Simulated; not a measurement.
# LaSi4Br: a trial structure relaxed

Where does this trial cell of LaSi4Br go when cell and atoms are let free?

Method: DFT PBE, scalar-relativistic, plane waves, PAW.

2 further runs of the same task are left out: 1 that didn't finish, 1 set aside as unsound or not needed.

### 1 The structure to begin with

Symmetry: P4/mmm, No. 123, tetragonal system. The conventional cell has a = 3.900 Å, b = 3.900 Å, c = 6.709 Å, α = 90.00°, β = 90.00°, γ = 90.00°. La (site symmetry 4/mmm) is surrounded by 8 Si at 3.12 Å. Si (site symmetry 4mm) has 1 Br at 1.89 Å as nearest neighbours. Si (site symmetry mmm) has 2 Br at 1.95 Å as nearest neighbours. Br (site symmetry 4/mmm) has 6 Si at 1.89 to 1.95 Å as nearest neighbours.

Coordinates:

```
CELL_PARAMETERS angstrom
3.90013 0.00000 0.00000
0.00000 3.90013 0.00000
0.00000 0.00000 6.70942
ATOMIC_POSITIONS crystal
La 0.00000 0.00000 0.00000
Si 0.50000 0.50000 0.78163
Si 0.50000 0.50000 0.21837
Si 0.50000 0.00000 0.50000
Si 0.00000 0.50000 0.50000
Br 0.50000 0.50000 0.50000
```

The cell is invented: species swapped into a database cell of RbAlF4 (P4/mmm, No. 123), with La on the Rb sites, Br on the Al sites and Si on the F sites. The dimensions are guesses.

### 2 The guess as it stands, on a coarse mesh

input.yaml

```yaml
crystal:
  lattice:
    - [3.90012771, 0.0, 0.0]
    - [0.0, 3.90012771, 0.0]
    - [0.0, 0.0, 6.70942394]
  atoms:
    - { symbol: La, position: [0.0, 0.0, 0.0] }
    - { symbol: Si, position: [0.5, 0.5, 0.78163171] }
    - { symbol: Si, position: [0.5, 0.5, 0.21836829] }
    - { symbol: Si, position: [0.5, 0.0, 0.5] }
    - { symbol: Si, position: [0.0, 0.5, 0.5] }
    - { symbol: Br, position: [0.5, 0.5, 0.5] }
basis:
  ecutwfc: 420
kpoints:
  mp_grid: { grid: [4, 4, 4] }
hamiltonian:
  xc: pbe
scf:
  occupations: { method: gaussian, width: 0.1 }
  lower_state_search: "off"
output:
  forces: true
  stress: true
  eigenvalues: true
```

On the command line:

```console
$ dft run input.yaml --threads 1 --pin off --max-ram 2048MiB --backend cpu --events-out ev --progress --plain --runs-dir out
```

Log (excerpt; [...] marks lines left out):

```text
[...]
SCF converged after 9 iterations
Free energy (F): -11556.832921 eV
[...]
E sigma→0 (E₀):  -11556.822691 eV
Entropy (-TS):   -0.020461 eV (-3.410 meV/atom)
Fermi energy:    12.584658 eV
[...]
--- Forces (eV/Å), atoms counted from 1 ---
  atom   1  La     0.00000000     0.00000000     0.00000000
  atom   2  Si     0.00000000     0.00000000    13.95931367
  atom   3  Si    -0.00000000     0.00000000   -13.95931367
  atom   4  Si    -0.00000000     0.00000000     0.00000000
  atom   5  Si    -0.00000000     0.00000000     0.00000000
  atom   6  Br    -0.00000000    -0.00000000    -0.00000000
[...]
--- Stress (GPa, compression-positive) ---
       69.203871      -0.000000       0.000000
       -0.000000      69.203871       0.000000
        0.000000       0.000000      73.168735
  P = ⅓ Tr σ = 70.5255 GPa (705.255 kbar)
--- Band table (eV; the first three rows and the last of 18) ---
  k-point 0: bands = ["-19.9549", "-12.1742", "-4.0203", "-3.5043", "-3.5043", "-1.8171", "-0.5453", "-0.5453", "3.9674", "5.3699", "6.2530", "9.0756", "10.1915", "10.1915", "10.7677", "11.9869", "12.2256", "12.6027", "13.0535", "13.0535", "13.6132", "14.0814", "14.0814"]
[...]
```

Run time: 5.4 s. Hardware: 1 thread of AMD EPYC 7R43 (Zen 3), shared host; peak memory 0.43 GiB.

Read-out: pressure 70.5 GPa, largest force 13.96 eV/Å, gap on this mesh none (metal). A cheap, loose relaxation comes first.

### 3 Coarse relaxation

input.yaml: that of step 2 with these lines changed.

```diff
@@ -25 +25,6 @@
   eigenvalues: true
+relax:
+  adjacent_minimum: "off"
+  f_tol: 0.04
+  max_steps: 70
+  cell: { stress_tol: 0.4 }
```

On the command line:

```console
$ dft run input.yaml --threads 1 --pin off --max-ram 2048MiB --backend cpu --events-out ev --progress --plain --runs-dir out
```

Log:

```text
Warning: RAYON_NUM_THREADS=1 ignored (pool sized by the plan → 1); use --threads N
Engine: dft, x86_64-unknown-linux-gnu
Pseudopotentials: kind: paw
Pseudopotential: La, paw, valence charge 11, recommended cutoff 420 eV (normal), La.paw
Pseudopotential: Si, paw, valence charge 4, recommended cutoff 420 eV (normal), Si.paw
Pseudopotential: Br, paw, valence charge 7, recommended cutoff 420 eV (normal), Br.paw
Functional definition: PBE
  parameter kappa = 0.804
  parameter beta = 0.06672455060314922
  exchange = pbe_x(kappa = kappa, mu = beta*pi^2/3)
  correlation = pbe_c(beta = beta)
Crystal: 6 atoms, lattice volume = 102.057 Å³
Basis set: ecut = 420 eV, 2031 PW (Γ), exchange–correlation on 54×54×90 points (8 copies of the dense FFT grid, shifted against one another)
Bands: 23, of which v1, the nominal top of the filled ones, is band 17 counted from 1 (16 counted from 0)
Symmetry: 16 space group operations
Space group: P4/mmm (ITA 123), of the structure as read, at distance tolerance 4.7e-5 Å
k-points: 18 of 64
Non-local potential: La, projectors of the file, l = 0: 3, l = 1: 2, l = 2: 2, l = 3: 3
Non-local potential: Si, projectors of the file, l = 0: 2, l = 1: 2, l = 2: 2
Non-local potential: Br, projectors of the file, l = 0: 2, l = 1: 2, l = 2: 2
PAW form: soft (Blöchl's): semilocal exchange-correlation on the pseudo side does not see the compensation charge
PAW one-centre angular grid: La, 590 points (default); XC on 64 Gauss nodes
PAW one-centre angular grid: Si, 110 points (default); XC on 64 Gauss nodes
PAW one-centre angular grid: Br, 110 points (default); XC on 64 Gauss nodes
Initial density: superposition of atomic densities (neutral atoms: chi_scale 0, normalization atom), corrected by the library's trained network
Initial wavefunctions: pseudopotential atomic-orbital guess
Functional: x = pbe(κ = 0.804, μ = 0.2195149727645171), c = pbe(β = 0.06672455060314922)
SCF iter   1: F=—  HF=-11557.499135 eV  |F-HF|=—  |Δ(HF+E_count)|=         —  Δρ=2.48e-2  dr2=5.42e0  ethr=1.77e-3  ⟨swp⟩=9.8  Hψ=2910  notcnv=0
preconditioner: auto → Kerker (q_TF=auto, 2.272 Å⁻¹)  [metal: Δε(μ)=0.019 eV  Ē_g=10.034 eV  σ=0.100 eV  W_gap=0.11  n_scr=16 (ndim 8)  ℏωp=20.1 eV  f_vac=0.000  D(μ)=3.47/eV (n_scr^D=36)]
SCF iter   2: F=—  HF=-11556.932815 eV  |F-HF|=—  |Δ(HF+E_count)|=   5.66e-1  Δρ=1.04e-2  dr2=8.49e-1  ethr=1.77e-3  ⟨swp⟩=3.7  Hψ=862  notcnv=0  defer=14
SCF iter   3: F=—  HF=-11556.837781 eV  |F-HF|=—  |Δ(HF+E_count)|=   9.50e-2  Δρ=3.83e-3  dr2=2.46e-2  ethr=1.77e-3  ⟨swp⟩=3.7  Hψ=712  notcnv=0  defer=15
SCF iter   4: F=—  HF=-11556.835776 eV  |F-HF|=—  |Δ(HF+E_count)|=   2.01e-3  Δρ=2.11e-3  dr2=3.01e-2  ethr=7.24e-5  ⟨swp⟩=2.9  Hψ=928  notcnv=0  defer=13
SCF iter   5: F=—  HF=-11556.832882 eV  |F-HF|=—  |Δ(HF+E_count)|=   2.89e-3  Δρ=3.29e-4  dr2=2.32e-4  ethr=7.24e-5  ⟨swp⟩=2.1  Hψ=494  notcnv=0  defer=13
SCF iter   6: F=—  HF=-11556.832884 eV  |F-HF|=—  |Δ(HF+E_count)|=   1.79e-6  Δρ=5.90e-5  dr2=3.45e-6  ethr=6.83e-7  ⟨swp⟩=2.4  Hψ=698  notcnv=0  defer=13
SCF iter   7: F=—  HF=-11556.832922 eV  |F-HF|=—  |Δ(HF+E_count)|=   3.79e-5  Δρ=2.45e-5  dr2=2.15e-6  ethr=1.02e-8  ⟨swp⟩=2.5  Hψ=737  notcnv=0  defer=13
SCF iter   8: F=—  HF=-11556.832921 eV  |F-HF|=—  |Δ(HF+E_count)|=   1.88e-7  Δρ=5.63e-6  dr2=1.20e-7  ethr=6.32e-9  ⟨swp⟩=2.3  Hψ=529  notcnv=0  defer=13
SCF iter   9: F=-11556.832921 eV  HF=-11556.832921 eV  |F-HF|=2.24e-9  |Δ(HF+E_count)|=   6.41e-9  Δρ=1.09e-6  dr2=3.35e-9  ethr=2.94e-10  ⟨swp⟩=13.2  Hψ=2478  notcnv=0
SCF 1 converged in 9 iterations: F = -11556.832921 eV  dr2 = 3.35e-9
relax step   1: F+E_penalty+E_count = -11556.83292133 eV  Δ(F+E_penalty+E_count) = +0.000e0 eV  max|allowed force component| = 1.396e1 eV/Å  Δτ_max = 0.0000 Å  P = +70.525 GPa  Ω = 102.057 Å³  (9 SCF iters, dr2 threshold 1.00e-7 eV, accepted)
Crystal: 6 atoms, lattice volume = 114.726 Å³
Basis set: ecut = 420 eV, 2239 PW (Γ), exchange–correlation on 54×54×90 points (8 copies of the dense FFT grid, shifted against one another)
Initial density: handed on by an earlier stage of this run
Initial wavefunctions: those handed on with the density
iter 1 solved again at ethr=8.41e-4 eV; its pass at ethr=3.10e-3 eV (dr2=2.86e-1 eV) is discarded
SCF iter   1: F=—  HF=-11564.548107 eV  |F-HF|=—  |Δ(HF+E_count)|=         —  Δρ=1.26e-2  dr2=2.88e-1  ethr=8.41e-4  ⟨swp⟩=1.1  Hψ=3450  notcnv=0
preconditioner: auto → Kerker (q_TF=auto, 2.228 Å⁻¹)  [metal: Δε(μ)=0.046 eV  Ē_g=9.226 eV  σ=0.100 eV  W_gap=0.25  n_scr=20 (ndim 8)  ℏωp=19.0 eV  f_vac=0.000  D(μ)=4.53/eV (n_scr^D=36)]
SCF iter   2: F=—  HF=-11564.467215 eV  |F-HF|=—  |Δ(HF+E_count)|=   8.09e-2  Δρ=6.72e-3  dr2=6.68e-2  ethr=8.41e-4  ⟨swp⟩=3.0  Hψ=577  notcnv=0
SCF iter   3: F=—  HF=-11564.444320 eV  |F-HF|=—  |Δ(HF+E_count)|=   2.29e-2  Δρ=1.23e-3  dr2=4.06e-3  ethr=1.96e-4  ⟨swp⟩=2.2  Hψ=625  notcnv=0
SCF iter   4: F=—  HF=-11564.443884 eV  |F-HF|=—  |Δ(HF+E_count)|=   4.36e-4  Δρ=4.78e-4  dr2=6.64e-4  ethr=1.19e-5  ⟨swp⟩=2.1  Hψ=625  notcnv=0  defer=1
SCF iter   5: F=—  HF=-11564.443809 eV  |F-HF|=—  |Δ(HF+E_count)|=   7.52e-5  Δρ=1.28e-4  dr2=4.81e-5  ethr=1.95e-6  ⟨swp⟩=2.2  Hψ=592  notcnv=0  defer=1
SCF iter   6: F=—  HF=-11564.443777 eV  |F-HF|=—  |Δ(HF+E_count)|=   3.18e-5  Δρ=3.52e-5  dr2=2.36e-6  ethr=1.42e-7  ⟨swp⟩=2.3  Hψ=590  notcnv=0  defer=1
SCF iter   7: F=-11564.443777 eV  HF=-11564.443777 eV  |F-HF|=1.32e-8  |Δ(HF+E_count)|=   2.59e-7  Δρ=7.49e-6  dr2=8.57e-8  ethr=1.76e-9  ⟨swp⟩=11.0  Hψ=2538  notcnv=0
SCF 2 converged in 7 iterations: F = -11564.443777 eV  dr2 = 8.57e-8
relax step   2: F+E_penalty+E_count = -11564.44377698 eV  Δ(F+E_penalty+E_count) = -7.611e0 eV  max|allowed force component| = 5.914e0 eV/Å  Δτ_max = 0.1862 Å  P = +34.094 GPa  Ω = 114.726 Å³  energy of the carried Pulay correction = -2.401e-3 eV  (7 SCF iters, dr2 threshold 6.00e-7 eV, accepted)
Crystal: 6 atoms, lattice volume = 125.365 Å³
Basis set: ecut = 420 eV, 2447 PW (Γ), exchange–correlation on 54×54×90 points (8 copies of the dense FFT grid, shifted against one another)
iter 1 solved again at ethr=1.71e-3 eV; its pass at ethr=3.10e-3 eV (dr2=5.80e-1 eV) is discarded
SCF iter   1: F=—  HF=-11567.858152 eV  |F-HF|=—  |Δ(HF+E_count)|=         —  Δρ=1.14e-2  dr2=5.81e-1  ethr=1.71e-3  ⟨swp⟩=1.1  Hψ=3559  notcnv=0
preconditioner: auto → Kerker (q_TF=auto, 2.195 Å⁻¹)  [metal: Δε(μ)=0.061 eV  Ē_g=8.930 eV  σ=0.100 eV  W_gap=0.33  n_scr=20 (ndim 8)  ℏωp=18.2 eV  f_vac=0.000  D(μ)=2.75/eV (n_scr^D=16)]
SCF iter   2: F=—  HF=-11567.776857 eV  |F-HF|=—  |Δ(HF+E_count)|=   8.13e-2  Δρ=5.94e-3  dr2=1.40e-1  ethr=1.71e-3  ⟨swp⟩=3.3  Hψ=578  notcnv=0  defer=1
SCF iter   3: F=—  HF=-11567.748006 eV  |F-HF|=—  |Δ(HF+E_count)|=   2.89e-2  Δρ=1.09e-3  dr2=4.64e-3  ethr=4.13e-4  ⟨swp⟩=3.2  Hψ=658  notcnv=0  defer=5
SCF iter   4: F=—  HF=-11567.747512 eV  |F-HF|=—  |Δ(HF+E_count)|=   4.94e-4  Δρ=4.25e-4  dr2=5.22e-4  ethr=1.36e-5  ⟨swp⟩=2.1  Hψ=728  notcnv=0  defer=7
SCF iter   5: F=—  HF=-11567.747468 eV  |F-HF|=—  |Δ(HF+E_count)|=   4.41e-5  Δρ=1.28e-4  dr2=4.90e-5  ethr=1.54e-6  ⟨swp⟩=2.3  Hψ=654  notcnv=0  defer=6
SCF iter   6: F=—  HF=-11567.747464 eV  |F-HF|=—  |Δ(HF+E_count)|=   4.44e-6  Δρ=3.89e-5  dr2=2.39e-6  ethr=1.44e-7  ⟨swp⟩=2.3  Hψ=605  notcnv=0  defer=6
SCF iter   7: F=-11567.747465 eV  HF=-11567.747465 eV  |F-HF|=1.03e-8  |Δ(HF+E_count)|=   7.76e-7  Δρ=7.32e-6  dr2=1.21e-7  ethr=1.76e-9  ⟨swp⟩=11.6  Hψ=2532  notcnv=0
the search or the solves at the SCF's close seem to have found levels that the self-consistency loop had missed (the run counts 1). By its estimate they hold under 1e-12 electrons; where the run keeps them, the occupations were computed again with them
SCF 3 converged in 7 iterations: F = -11567.747465 eV  dr2 = 1.21e-7
relax step   3: F+E_penalty+E_count = -11567.74746464 eV  Δ(F+E_penalty+E_count) = -3.304e0 eV  max|allowed force component| = 2.953e0 eV/Å  Δτ_max = 0.1377 Å  P = +18.994 GPa  Ω = 125.365 Å³  energy of the carried Pulay correction = -4.211e-3 eV  (7 SCF iters, dr2 threshold 6.00e-7 eV, accepted)
[... from here on, the SCF cycles and remarks between the steps are left out ...]
relax step   4: F+E_penalty+E_count = -11569.07745242 eV  Δ(F+E_penalty+E_count) = -1.330e0 eV  max|allowed force component| = 2.875e0 eV/Å  Δτ_max = 0.0060 Å  P = +8.348 GPa  Ω = 141.419 Å³  energy of the carried Pulay correction = -6.649e-3 eV  (8 SCF iters, dr2 threshold 6.00e-7 eV, accepted)
relax step   5: F+E_penalty+E_count = -11569.83410866 eV  Δ(F+E_penalty+E_count) = -7.567e-1 eV  max|allowed force component| = 2.016e0 eV/Å  Δτ_max = 0.1555 Å  P = +4.948 GPa  Ω = 151.443 Å³  energy of the carried Pulay correction = -8.018e-3 eV  (8 SCF iters, dr2 threshold 6.00e-7 eV, accepted)
relax step   6: F+E_penalty+E_count = -11570.07312192 eV  Δ(F+E_penalty+E_count) = -2.390e-1 eV  max|allowed force component| = 3.866e-1 eV/Å  Δτ_max = 0.0392 Å  P = -1.426 GPa  Ω = 171.045 Å³  energy of the carried Pulay correction = -1.042e-2 eV  (9 SCF iters, dr2 threshold 6.00e-7 eV, accepted)
relax step   7: F+E_penalty+E_count = -11570.09987697 eV  Δ(F+E_penalty+E_count) = -2.676e-2 eV  max|allowed force component| = 1.000e-1 eV/Å  Δτ_max = 0.0147 Å  P = +0.172 GPa  Ω = 164.936 Å³  energy of the carried Pulay correction = -9.704e-3 eV  (7 SCF iters, dr2 threshold 6.00e-7 eV, accepted)
relax step   8: F+E_penalty+E_count = -11570.10297465 eV  Δ(F+E_penalty+E_count) = -3.098e-3 eV  max|allowed force component| = 5.457e-4 eV/Å  Δτ_max = 0.0055 Å  P = +0.001 GPa  Ω = 165.473 Å³  energy of the carried Pulay correction = -9.768e-3 eV  (6 SCF iters, dr2 threshold 6.00e-7 eV, accepted)
relax step   9: F+E_penalty+E_count = -11570.23799022 eV  Δ(F+E_penalty+E_count) = -1.350e-1 eV  max|allowed force component| = 1.031e-2 eV/Å  Δτ_max = 0.0000 Å  P = +0.824 GPa  Ω = 165.473 Å³  stress off target by 1.09e0 GPa  SCF on the basis re-selected at this cell (its energy is not comparable with the rows above)  (6 SCF iters)
relax step  10: F+E_penalty+E_count = -11570.24999071 eV  Δ(F+E_penalty+E_count) = -1.200e-2 eV  max|allowed force component| = 3.162e-2 eV/Å  Δτ_max = 0.0003 Å  P = +0.143 GPa  Ω = 168.720 Å³  energy of the carried Pulay correction = -2.878e-4 eV  (7 SCF iters, dr2 threshold 6.00e-7 eV, accepted)
iter 1 solved again at ethr=1.54e-7 eV; its pass at ethr=3.10e-3 eV (dr2=5.22e-5 eV) is discarded
SCF iter   1: F=—  HF=-11570.250258 eV  |F-HF|=—  |Δ(HF+E_count)|=         —  Δρ=1.08e-5  dr2=8.95e-8  ethr=1.54e-7  ⟨swp⟩=5.0  Hψ=3651  notcnv=0
preconditioner: auto → Kerker (q_TF=auto, 2.089 Å⁻¹)  [metal: Δε(μ)=0.013 eV  Ē_g=5.200 eV  σ=0.100 eV  W_gap=0.07  n_scr=28 (ndim 8)  ℏωp=14.0 eV  f_vac=0.000  D(μ)=5.23/eV (n_scr^D=36)]
SCF iter   2: F=—  HF=-11570.250269 eV  |F-HF|=—  |Δ(HF+E_count)|=   1.11e-5  Δρ=5.68e-6  dr2=2.35e-8  ethr=2.63e-10  ⟨swp⟩=3.1  Hψ=933  notcnv=0
SCF iter   3: F=—  HF=-11570.250269 eV  |F-HF|=—  |Δ(HF+E_count)|=   1.37e-7  Δρ=2.16e-6  dr2=8.91e-9  ethr=6.92e-11  ⟨swp⟩=2.6  Hψ=641  notcnv=0
SCF iter   4: F=-11570.250269 eV  HF=-11570.250269 eV  |F-HF|=1.43e-9  |Δ(HF+E_count)|=   1.34e-8  Δρ=7.12e-7  dr2=8.30e-10  ethr=1.13e-11  ⟨swp⟩=5.4  Hψ=1667  notcnv=0
SCF 11 converged in 4 iterations: F = -11570.250269 eV  dr2 = 8.30e-10
relax step  11: F+E_penalty+E_count = -11570.25026949 eV  Δ(F+E_penalty+E_count) = -2.788e-4 eV  max|allowed force component| = 3.159e-2 eV/Å  Δτ_max = 0.0000 Å  P = +0.142 GPa  Ω = 168.720 Å³  stress off target by 2.01e-1 GPa  SCF on the basis re-selected at this cell (its energy is not comparable with the rows above)  (4 SCF iters)
basis re-selected at this cell: Δ(F+E_penalty+E_count) = -2.788e-4 eV, ΔP = -0.001 GPa vs the last step (what re-selecting the basis moved, of the pressure what is left beyond the Pulay correction that the steps carried, after the strain that the cell walked since its last selection, with what the two solves' SCF thresholds leave and, on support functions, any second-order correction that the steps lacked; it is no measure of the basis error at this ecutwfc). This SCF's stress stands 2.01e-1 GPa from its target on what of the cell is left free (relax.cell.stress_tol is 4.00e-1 GPa) and its largest allowed force component is 3.16e-2 eV/Å (relax.f_tol is 4.00e-2 eV/Å): within both
SCF converged after 4 iterations
Free energy (F): -11570.250269 eV
Harris-Foulkes:  -11570.250269 eV  (|F-HF|=1.43e-9)
Internal energy: -11570.224120 eV  (E = F + TS)
E sigma→0 (E₀):  -11570.237195 eV
Entropy (-TS):   -0.026149 eV (-4.358 meV/atom)
Fermi energy:    6.271496 eV
--- Per-component energies (eV) ---
  E_band       = -106.511183
  E_kinetic    = 471.191362
  E_local      = -849.878089  (includes V_loc(G=0)·N_el)
  E_nonlocal   = 272.960700
  E_hartree    = 255.474728
  E_xc         = -617.652961
  E_vxc        = -428.589753  (∫ρ·V_xc dr)
  E_paw        = -9712.012818  (= ΣΔE_a)
  E_vpaw       = -83.144905  (= ΣTr[D̂ρ^β])
  E_aug_tail   = 0.000030  (compensation charges beyond the density's cutoff)
  E_ewald      = -1390.307072
  E_smearing   = -0.026149  (= −TS)
  E_closure    = 0.000000  (closes the sum)
  Σ components = -11570.250269   (vs F -11570.250269, Δ=0.00e0)
--- Forces (eV/Å), atoms counted from 1 ---
  atom   1  La     0.00000000    -0.00000000     0.00000000
  atom   2  Si     0.00000000     0.00000000     0.03158916
  atom   3  Si    -0.00000000    -0.00000000    -0.03158916
  atom   4  Si     0.00000000    -0.00000000     0.00000000
  atom   5  Si     0.00000000     0.00000000     0.00000000
  atom   6  Br     0.00000000     0.00000000     0.00000000
  max |Σ_I F_I| component: 4.34e-19 eV/Å
--- Stress (GPa, compression-positive) ---
        0.201278      -0.000000       0.000000
       -0.000000       0.201278      -0.000000
        0.000000      -0.000000       0.023315
  P = ⅓ Tr σ = 0.1420 GPa (1.420 kbar)
--- Band table (eV; the first three rows and the last of 18) ---
  k-point 0: bands = ["-27.6146", "-12.5658", "-11.2069", "-11.1412", "-11.1412", "-2.7669", "-2.5402", "-1.8750", "-1.8750", "-0.3001", "0.2560", "4.0890", "4.9753", "5.1788", "5.1788", "6.1610", "6.1610", "6.3235", "6.3745", "6.6140", "6.9529", "6.9529", "7.0387"]
  k-point 1: bands = ["-27.6146", "-12.5657", "-11.2056", "-11.1412", "-11.1412", "-3.3730", "-1.8744", "-1.8744", "-1.5608", "-0.2907", "0.2604", "2.4726", "4.9756", "4.9756", "5.5446", "5.9077", "6.4274", "6.4274", "6.9266", "6.9664", "6.9866", "6.9866", "7.0365"]
  k-point 2: bands = ["-27.6146", "-12.5656", "-11.2042", "-11.1411", "-11.1411", "-3.6164", "-1.8739", "-1.8739", "-0.6383", "-0.3523", "0.2648", "1.3064", "4.8344", "4.8344", "5.3862", "5.7020", "6.5745", "6.5745", "6.9971", "7.0266", "7.0266", "7.0344", "7.0421"]
  k-point 17: bands = ["-27.6103", "-12.3973", "-11.1970", "-11.1970", "-11.1933", "-3.5999", "-3.5999", "-3.3598", "-0.4573", "1.5063", "3.2995", "3.4353", "3.4353", "4.6997", "4.6997", "6.1381", "6.1381", "6.5344", "6.5344", "6.9895", "7.0405", "7.0405", "7.0599"]
--- Relaxed structure (9 steps of the walk, 9 accepted, 2 SCFs on fresh bases) ---
  F+E_penalty+E_count = -11570.25026949 eV   max|allowed force component| = 3.159e-2 eV/Å   (the final SCF, on the basis selected at the relaxed cell)
  cell:  # Å, volume = 168.7199 Å³
    - [4.831321952259261, -2.8128272823748835e-34, 1.0598262521408672e-33]
    - [1.004581172276744e-33, 4.831321952259261, -9.669093783163661e-34]
    - [1.8232283582036576e-33, -1.663382692328899e-33, 7.228270292709752]
  atoms:
    - { symbol: La, position: [1.5586992152743722e-33, 4.444951168218765e-34, -1.1437087879362553e-35] }
    - { symbol: Si, position: [0.5, 0.5, 0.8477787898440144] }
    - { symbol: Si, position: [0.5, 0.5, 0.15222121015598572] }
    - { symbol: Si, position: [0.5, -3.564062538035096e-34, 0.5] }
    - { symbol: Si, position: [9.749791834620361e-36, 0.5, 0.5] }
    - { symbol: Br, position: [0.5, 0.5, 0.5] }
```

Wall time 60 s (1 thread of AMD EPYC 7R43 (Zen 3), shared host); peak memory 0.49 GiB.

Relaxation path:

| step | energy from step 1 (eV/cell) | largest force component (eV/Å) | pressure (GPa) | volume (Å³) |
| --- | --- | --- | --- | --- |
| 1 | 0.0000 | 13.9593 | 70.53 | 102.06 |
| 2 | -7.6109 | 5.9142 | 34.09 | 114.73 |
| 3 | -10.9145 | 2.9526 | 18.99 | 125.37 |
| 4 | -12.2445 | 2.8747 | 8.35 | 141.42 |
| 5 | -13.0012 | 2.0160 | 4.95 | 151.44 |
| 6 | -13.2402 | 0.3866 | -1.43 | 171.05 |
| 7 | -13.2670 | 0.1000 | 0.17 | 164.94 |
| 8 | -13.2701 | 0.0005 | 0.00 | 165.47 |
| 9 | -13.4051 | 0.0103 | 0.82 | 165.47 |
| 10 | -13.4171 | 0.0316 | 0.14 | 168.72 |
| 11 | -13.4173 | 0.0316 | 0.14 | 168.72 |

Step 1 is the start. Steps 9, 11 each repeat the geometry before them on a plane-wave basis chosen anew, so the energy can jump there without any move.

|  | before | after | change |
| --- | --- | --- | --- |
| a (Å) | 3.900 | 4.831 | +23.9 % |
| b (Å) | 3.900 | 4.831 | +23.9 % |
| c (Å) | 6.709 | 7.228 | +7.7 % |
| volume (Å³/atom) | 17.01 | 28.12 | +65.3 % |
| shortest distance (Å) | 1.890 | 2.201 | +16.5 % |
| space group (0.01 Å) | P4/mmm | P4/mmm | same |

The run keeps the 16 symmetry operations of the start, so it could not have lowered the symmetry.

(Part 1 of 2 ends here.)
